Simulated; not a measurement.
# Na4RuO: a trial structure relaxed, part 2 of 2

The task: take a trial cell of Na4RuO to zero force and stress.

DFT PBE, scalar-relativistic, plane waves, PAW. The steps go on from the part before.

## Step 4: Relaxation repeated from the relaxed cell

Contents of input.yaml:

```yaml
crystal:
  lattice:
    - [0.0, 3.9436870153, 3.9436870153]
    - [3.9436870153, 0.0, 3.9436870153]
    - [3.9436870153, 3.9436870153, 0.0]
  atoms:
    - { symbol: Na, position: [0.6256455912, 0.1230632264, 0.6256455912] }
    - { symbol: Na, position: [0.6256455912, 0.6256455912, 0.1230632264] }
    - { symbol: Na, position: [0.6256455912, 0.6256455912, 0.6256455912] }
    - { symbol: Na, position: [0.1230632264, 0.6256455912, 0.6256455912] }
    - { symbol: Ru, position: [0.25, 0.25, 0.25], spin: 2.19 }
    - { symbol: O, position: [0.0, 0.0, 0.0], spin: 0.21 }
basis:
  ecutwfc: 420
kpoints:
  mp_grid: { grid: [8, 8, 8] }
hamiltonian:
  xc: pbe
scf:
  occupations: { method: gaussian, width: 0.1 }
output:
  forces: true
  stress: true
  eigenvalues: true
  populations: true
magnetization:
  spin_polarized: true
relax:
  adjacent_minimum: "off"
  f_tol: 0.01
  max_steps: 80
  cell: { stress_tol: 0.05 }
```

Run with:

```console
$ dft run input.yaml --threads 1 --pin off --max-ram 2560MiB --backend cpu --events-out ev --progress --plain --runs-dir out
```

Log, cut to the lines that bear on the results:

```text
Warning: RAYON_NUM_THREADS=1 ignored (pool sized by the plan → 1); use --threads N
[...]
Pseudopotentials: kind: paw
Pseudopotential: Na, paw, valence charge 9, recommended cutoff 420 eV (normal), Na.paw
Pseudopotential: Ru, paw, valence charge 16, recommended cutoff 420 eV (normal), Ru.paw
Pseudopotential: O, paw, valence charge 6, recommended cutoff 420 eV (normal), O.paw
Functional definition: PBE
[...]
Crystal: 6 atoms, lattice volume = 122.670 Å³
Basis set: ecut = 420 eV, 2421 PW (Γ), exchange–correlation on 80×80×80 points (8 copies of the dense FFT grid, shifted against one another)
Bands: 37, of which v1, the nominal top of the filled ones, is band 29 counted from 1 (28 counted from 0)
Symmetry: 24 space group operations
Space group: F-43m (ITA 216), of the structure as read, at distance tolerance 5.0e-5 Å
[...]
  F+E_penalty+E_count = -12384.13159405 eV   max|allowed force component| = 3.152e-3 eV/Å   (the final SCF, on the basis selected at the relaxed cell)
  cell:  # Å, volume = 122.6697 Å³
    - [0.0, 3.9436870153, 3.9436870153]
    - [3.9436870153, 0.0, 3.9436870153]
    - [3.9436870153, 3.9436870153, 0.0]
  atoms:
    - { symbol: Na, position: [0.6256455912, 0.1230632264, 0.6256455912000001] }
    - { symbol: Na, position: [0.6256455912, 0.6256455912, 0.1230632264] }
    - { symbol: Na, position: [0.6256455912, 0.6256455912, 0.6256455912] }
    - { symbol: Na, position: [0.1230632264, 0.6256455912, 0.6256455912000001] }
    - { symbol: Ru, position: [0.25, 0.25, 0.25] }
    - { symbol: O, position: [0.0, 0.0, 0.0] }
--- Löwdin populations: 6 sites ---
  site symbol       q [e]    m [muB]
     0     Na      8.6063    -0.0590
     1     Na      8.6063    -0.0590
     2     Na      8.6063    -0.0590
     3     Na      8.6063    -0.0590
     4     Ru     16.3927     2.1541
     5      O      6.8993     0.1993
  spilling = 0.004872 (of n_electrons = 58.000000)
```

Wall time 61 s (1 thread of Arm Neoverse V2, shared host); peak memory 0.49 GiB.

Step by step:

| step | E - E(step 1) (eV/cell) | largest force component (eV/Å) | pressure (GPa) | volume (Å³) |
| --- | --- | --- | --- | --- |
| 1 | 0.0000 | 0.0032 | 0.01 | 122.67 |
| 2 | 0.0000 | 0.0032 | 0.01 | 122.67 |

Step 1 is the start. Step 2 repeats the geometry before it on a plane-wave basis chosen anew for that cell, so its energy need not be comparable with the rows above.

Lengths and angles in the start's conventional setting:

|  | before | after | change |
| --- | --- | --- | --- |
| a (Å) | 7.887 | 7.887 | 0.0 % |
| b (Å) | 7.887 | 7.887 | 0.0 % |
| c (Å) | 7.887 | 7.887 | 0.0 % |
| volume (Å³/atom) | 20.44 | 20.44 | 0.0 % |
| shortest distance (Å) | 2.774 | 2.774 | 0.0 % |
| space group (0.01 Å) | F-43m | F-43m | same |

Forces and stress were held to the start's 24 operations: a distortion of lower symmetry was not tested.

Site by site:

| atom | moment in the atom's sphere (μB) | Löwdin electrons |
| --- | --- | --- |
| Na1 | -0.03 | 8.61 |
| Na2 | -0.03 | 8.61 |
| Na3 | -0.03 | 8.61 |
| Na4 | -0.03 | 8.61 |
| Ru5 | 1.99 | 16.39 |
| O6 | 0.19 | 6.90 |

The Löwdin counts miss 0.28 of the 58 electrons, which the atomic orbitals do not span, so they are no charges.

## Step 5: The same system, input altered

Edit input.yaml of step 4 so:

```diff
@@ -15,3 +15,3 @@
 kpoints:
-  mp_grid: { grid: [8, 8, 8] }
+  mp_grid: { grid: [10, 10, 10] }
 hamiltonian:
@@ -20,13 +20,9 @@
   occupations: { method: gaussian, width: 0.1 }
+  convergence: { dr2_threshold: 0.0001 }
+  lower_state_search: standard
 output:
   forces: true
+  eigenvalues: true
   stress: true
-  eigenvalues: true
-  populations: true
 magnetization:
   spin_polarized: true
-relax:
-  adjacent_minimum: "off"
-  f_tol: 0.01
-  max_steps: 80
-  cell: { stress_tol: 0.05 }
```

Run with:

```console
$ dft run input.yaml --threads 1 --pin off --max-ram 2560MiB --backend cpu --events-out ev --progress --plain --runs-dir out
```

Log, cut to the lines that bear on the results:

```text
Warning: scf.convergence.dr2_threshold = 1e-4 eV is looser than this run's default, which is 1e-7 eV or tighter. The error in the forces grows as the threshold's square root, so leave the key out unless less accurate forces are enough
Warning: output.stress: scf.convergence.dr2_threshold = 1e-4 eV is looser than the 6e-10 eV advised for a printed stress (1e-10 eV for each atom of the cell: 6). What an SCF threshold leaves in a stress goes as its square root, and in the free energy as the threshold itself, and one [...]
Warning: RAYON_NUM_THREADS=1 ignored (pool sized by the plan → 1); use --threads N
[...]
[... 5 set-up lines as earlier in the session ...]
[...]
Crystal: 6 atoms, lattice volume = 122.670 Å³
Basis set: ecut = 420 eV, 2421 PW (Γ), exchange–correlation on 80×80×80 points (8 copies of the dense FFT grid, shifted against one another)
[...]
SCF converged after 10 iterations
Magnetization: 2.0975 μB (30.0488 up, 27.9512 down)
Absolute magnetization: 2.5890 μB (∫|ρ↑−ρ↓|, with the PAW one-centre terms)
Spin contamination: 0.1382 ħ² per cell (⟨S²⟩ above its minimum at these occupations)
Per-site moments (μB) at R_I (Å): [(-0.02653072350112545, 1.144359738219375), (-0.026530723501125966, 1.144359738219375), (-0.026530723501125862, 1.144359738219375), (-0.02653072350112567, 1.144359738219375), (1.9895992005324736, 1.3494852359699039), (0.19147581941214692, 1.348218616637903)]
Free energy (F): -12384.132731 eV
[...]
E sigma→0 (E₀):  -12384.121492 eV
Entropy (-TS):   -0.022478 eV (-3.746 meV/atom)
Fermi energy:    5.398499 eV
[...]
--- Forces (eV/Å), atoms counted from 1 ---
  atom   1  Na    -0.00267805     0.00267805    -0.00267805
  atom   2  Na    -0.00267805    -0.00267805     0.00267805
  atom   3  Na     0.00267805     0.00267805     0.00267805
  atom   4  Na     0.00267805    -0.00267805    -0.00267805
  atom   5  Ru     0.00000000    -0.00000000    -0.00000000
  atom   6  O     -0.00000000     0.00000000    -0.00000000
[...]
--- Stress (GPa, compression-positive) ---
        0.006806       0.000000       0.000000
        0.000000       0.006806      -0.000000
        0.000000      -0.000000       0.006806
  P = ⅓ Tr σ = 0.0068 GPa (0.068 kbar)
--- Band table (eV; the first three rows and the last of 94) ---
[...]
```

Wall time 50 s (1 thread of Arm Neoverse V2, shared host); peak memory 0.56 GiB.

## Step 6: Checking the result

The run converged and reported no error, with warnings (force scf threshold loose, stress scf threshold loose). Its log warns: «scf.convergence.dr2_threshold = 1e-4 eV is looser than this run's default, which is 1e-7 eV or tighter. The error in the forces grows as the threshold's square root ...»

The suspect setting: scf.convergence.dr2_threshold is 0.0001. With so loose a criterion, "converged" says little: forces and stress carry the leftover error to first order.

To undo it: delete scf.convergence.dr2_threshold (the default then holds).

| run | ending | energy change | pressure (GPa) | gap (eV) | abs. moment (μB) | force (eV/Å) | cycles | time |
| --- | --- | --- | --- | --- | --- | --- | --- | --- |
| step 4 | converged | 0 | 0.0 | 0.00 | 2.59 | 0.01 | - | 61 s |
| altered | converged | -0.2 meV/atom | 0.0 | 0.00 | 2.59 | 0.00 | 10 | 50 s |

Changing the k-point mesh, convergence setting and search for lower states leaves the energy as it was (-0.2 meV/atom).

## Step 7: Summary of results

What follows sums up all 2 parts. Changes of volume or cell count from the first structure of part 1.

```
                                                              quantity                                                                      value
                                symmetry at the end (tolerance 0.05 Å)                                                space group F-43m (No. 216)
                                                     conventional cell  a = 7.887 Å, b = 7.887 Å, c = 7.887 Å, α = 90.00°, β = 90.00°, γ = 90.00°
                                                                volume                                                              20.44 Å³/atom
energy over the elements (uncorrected; H, N, O, F and Cl as molecules)                                                              +0.87 eV/atom
                                                       gap on the mesh                                                               none (metal)
                                                          total moment                                                               2.10 μB/cell
```

In words: The space group F-43m (No. 216) is kept, and the volume per atom grows by 7.9 % from the first guess. With a positive formation energy it can't be a ground state. No finished test with a distortion of lower symmetry is shown, so the end may be a saddle point. Other magnetic orders were not searched.
